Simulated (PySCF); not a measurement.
**M06-L/cc-pVDZ run of GaPH3Cl3 (SMILES [PH3+][Ga-]([Cl])([Cl])[Cl])**

What is the energy change on altering one bond length of GaPH3Cl3 at M06-L/cc-pVDZ? Input form: a Python script.

The calculation is run with PySCF 2.14.0.

2 further runs of the same task are left out: 2 set aside as unsound or not needed.

## 1. The system as given

The species is GaPH3Cl3 (8 atoms), meant as a singlet with charge 0. As SMILES, `[PH3+][Ga-]([Cl])([Cl])[Cl]`. The shape is that of a PBE0-D4/def2-TZVP optimisation.

Bond lengths: P1–Ga2 2.487 Å, Ga2–Cl3 2.153 Å, Ga2–Cl4 2.153 Å, Ga2–Cl5 2.153 Å, P1–H6 1.407 Å, P1–H7 1.407 Å, P1–H8 1.407 Å. Some angles: P1–Ga2–Cl3 100.2°, P1–Ga2–Cl4 100.2°, P1–Ga2–Cl5 100.2°, Cl3–Ga2–Cl4 117.0°, Cl3–Ga2–Cl5 116.9°, Cl4–Ga2–Cl5 116.9°, Ga2–P1–H6 117.3°, Ga2–P1–H7 117.1°, Ga2–P1–H8 117.1°, H6–P1–H7 100.8°.

## 2. A single-point energy at M06-L/cc-pVDZ

Contents of run.py:

```python
from pyscf import gto, dft

mol = gto.M(
    atom='''
P     -1.933001    -0.239428     0.887793
Ga     2.310757     0.252656    -1.069018
Cl     3.898316    -3.408310    -0.272121
Cl     1.246274     1.001744    -4.923870
Cl     3.738445     3.390547     1.091884
H     -3.557031     1.864026     0.818062
H     -2.012747    -0.844330     3.475206
H     -3.516969    -2.124808    -0.113573
''',
    unit='bohr',
    verbose=3,
    max_memory=1860,
    basis='cc-pvdz',
)

mf = dft.RKS(mol)
mf.xc = 'm06-l'
mf.grids.level = 5
mf.conv_tol = 1e-10
mf.kernel()
if not mf.converged:
    mf = mf.newton().run(mf.mo_coeff, mf.mo_occ)

e_final = mf.e_tot
print('E = %.10f Eh' % e_final)
```

Started as:

```
$ OMP_NUM_THREADS=1 python run.py
```

The program printed:

```text
converged SCF energy = -3648.7080093263
E = -3648.7080093263 Eh
```

Wall time 47 s (1 thread of Intel Xeon Platinum 8375C at 2.90GHz (Ice Lake), shared host); peak memory 0.66 GiB.

## 3. The distorted shape

Contents of input.py:

```python
from pyscf import gto, dft

mol = gto.M(
    atom='''
P   -0.765058  -0.460659   0.480871
Ga   1.480642  -0.200259  -0.554629
Cl   2.320742  -2.137559  -0.132929
Cl   0.917342   0.196141  -2.594529
Cl   2.236142   1.460241   0.588871
H   -1.882300   0.986400   0.432900
H   -0.807258  -0.780759   1.850071
H   -1.603258  -1.458359  -0.049029
''',
    charge=0,
    basis='cc-pvdz',
    verbose=4,
    max_memory=1860,
)

ks = dft.RKS(mol)
ks.xc = 'm06-l'
ks.grids.level = 5
ks.conv_tol = 1e-10
ks.kernel()
if not ks.converged:
    ks = ks.newton().run(ks.mo_coeff, ks.mo_occ)

energy = ks.e_tot
print('Final energy', energy)
```

Started as:

```
$ OMP_NUM_THREADS=1 python input.py
```

The program printed:

```text
PySCF version 2.14.0

[INPUT] num. atoms = 8
[INPUT] num. electrons = 100
[INPUT] charge = 0
[INPUT] spin (= nelec alpha-beta = 2S) = 0
[INPUT] symmetry False subgroup None
[INPUT] Mole.unit = angstrom
[INPUT] Symbol           X                Y                Z      unit          X                Y                Z       unit  Magmom
[INPUT]  1 P     -0.765058000000  -0.460659000000   0.480871000000 AA   -1.445750089407  -0.870519346816   0.908714491246 Bohr   0.0
[INPUT]  2 Ga     1.480642000000  -0.200259000000  -0.554629000000 AA    2.798007868528  -0.378434663979  -1.048096910741 Bohr   0.0
[INPUT]  3 Cl     2.320742000000  -2.137559000000  -0.132929000000 AA    4.385566785775  -4.039401085099  -0.251199404012 Bohr   0.0
[INPUT]  4 Cl     0.917342000000   0.196141000000  -2.594529000000 AA    1.733525142561   0.370652771798  -4.902949232242 Bohr   0.0
[INPUT]  5 Cl     2.236142000000   1.460241000000   0.588871000000 AA    4.225695955637   2.759455565861   1.112804912699 Bohr   0.0
[INPUT]  6 H     -1.882300000000   0.986400000000   0.432900000000 AA   -3.557031484269   1.864025849271   0.818062439324 Bohr   0.0
[INPUT]  7 H     -0.807258000000  -0.780759000000   1.850071000000 AA   -1.525496531864  -1.475420679289   3.496127501000 Bohr   0.0
[INPUT]  8 H     -1.603258000000  -1.458359000000  -0.049029000000 AA   -3.029718527018  -2.755899101295  -0.092651382161 Bohr   0.0

nuclear repulsion = 775.307150038375
number of shells = 35
number of NR pGTOs = 262
number of NR cGTOs = 114
basis = cc-pvdz
ecp = {}

******** <class 'pyscf.dft.rks.RKS'> ********
method = RKS
initial guess = minao
damping factor = 0
level_shift factor = 0
DIIS = <class 'pyscf.scf.diis.CDIIS'>
diis_start_cycle = 1
diis_space = 8
diis_damp = 0
SCF conv_tol = 1e-10
SCF conv_tol_grad = None
SCF max_cycles = 50
direct_scf = True
direct_scf_tol = 1e-13
XC library pyscf.dft.libxc version 7.0.0
    S. Lehtola, C. Steigemann, M. J.T. Oliveira, and M. A.L. Marques.,  SoftwareX 7, 1–5 (2018)
XC functionals = m06-l
    Y. Zhao and D. G. Truhlar.,  Theor. Chem. Acc. 120, 215 (2008)
radial grids:
    Treutler-Ahlrichs [JCP 102, 346 (1995); DOI:10.1063/1.469408] (M4) radial grids

becke partition: Becke, JCP 88, 2547 (1988); DOI:10.1063/1.454033
pruning grids: <function nwchem_prune>
grids dens level: 5
symmetrized grids: False
atomic radii adjust function: <function treutler_atomic_radii_adjust>
small_rho_cutoff = 0
Set gradient conv threshold to 1e-05
Initial guess from minao.
tot grids = 288632
init E= -3648.33926978029
  HOMO = -0.309343598884188  LUMO = -0.0948386695558745  gap/eV = 5.83698
cycle= 1 E= -3648.5773612305  delta_E= -0.238  |g|= 0.539  |ddm|= 2.23
  HOMO = -0.225014765878871  LUMO = -0.155723296416099  gap/eV = 1.88552
cycle= 2 E= -3648.44807828987  delta_E= 0.129  |g|= 0.837  |ddm|= 1.52
  HOMO = -0.270351645735508  LUMO = -0.115140998733095  gap/eV = 4.22350
cycle= 3 E= -3648.66587775425  delta_E= -0.218  |g|= 0.0954  |ddm|= 0.975
  HOMO = -0.28075987509064  LUMO = -0.119170167259381  gap/eV = 4.39708
cycle= 4 E= -3648.66861193036  delta_E= -0.00273  |g|= 0.0277  |ddm|= 0.123
  HOMO = -0.278161221853537  LUMO = -0.120027651722854  gap/eV = 4.30303
cycle= 5 E= -3648.66886045651  delta_E= -0.000249  |g|= 0.0101  |ddm|= 0.0415
  HOMO = -0.278223592431853  LUMO = -0.119385362250592  gap/eV = 4.32221
cycle= 6 E= -3648.66890461312  delta_E= -4.42e-05  |g|= 0.00213  |ddm|= 0.0139
  HOMO = -0.278396169422164  LUMO = -0.119320270273523  gap/eV = 4.32868
cycle= 7 E= -3648.66890638026  delta_E= -1.77e-06  |g|= 0.000531  |ddm|= 0.00327
  HOMO = -0.278385433282125  LUMO = -0.119313410253887  gap/eV = 4.32857
cycle= 8 E= -3648.66890646298  delta_E= -8.27e-08  |g|= 0.000212  |ddm|= 0.000805
  HOMO = -0.278374112773849  LUMO = -0.119322373799829  gap/eV = 4.32802
cycle= 9 E= -3648.66890647822  delta_E= -1.52e-08  |g|= 3.2e-05  |ddm|= 0.000278
  HOMO = -0.27837611100417  LUMO = -0.119324886153165  gap/eV = 4.32800
cycle= 10 E= -3648.66890647857  delta_E= -3.49e-10  |g|= 6.47e-06  |ddm|= 4.48e-05
  HOMO = -0.278375968586683  LUMO = -0.119326202719805  gap/eV = 4.32796
cycle= 11 E= -3648.66890647859  delta_E= -2.18e-11  |g|= 3.42e-06  |ddm|= 1.07e-05
  HOMO = -0.278376362213717  LUMO = -0.119324974902947  gap/eV = 4.32801
Extra cycle  E= -3648.66890647859  delta_E= 9.09e-13  |g|= 3.94e-06  |ddm|= 9.4e-06
converged SCF energy = -3648.66890647859
Final energy -3648.6689064785937
```

Wall time 51 s (1 thread of Intel Xeon Platinum 8375C at 2.90GHz (Ice Lake), shared host); peak memory 0.66 GiB.

## 4. What came out

Level: M06-L/cc-pVDZ.

```
                                                         quantity           value
                                        first shape: total energy  -3648.70801 Eh
                                       first shape: dipole moment          6.20 D
                                         first shape: HOMO energy        -7.55 eV
                                         first shape: LUMO energy        -1.40 eV
                                       first shape: HOMO–LUMO gap         6.16 eV
                                    distorted shape: total energy  -3648.66891 Eh
                                   distorted shape: dipole moment          6.04 D
                                     distorted shape: HOMO energy        -7.58 eV
                                     distorted shape: LUMO energy        -3.25 eV
                                   distorted shape: HOMO–LUMO gap         4.33 eV
energy change with the P1–H6 bond stretched from 1.407 to 1.829 Å        1.064 eV
```

What this shows: With the P1–H6 bond stretched from 1.407 to 1.829 Å the energy rises by 1.06 eV (25 kcal/mol). The first shape isn't relaxed at this level, so the change isn't measured from a minimum. Mulliken charges (distorted shape) run from -0.32 on Cl5 to +0.70 on Ga2.
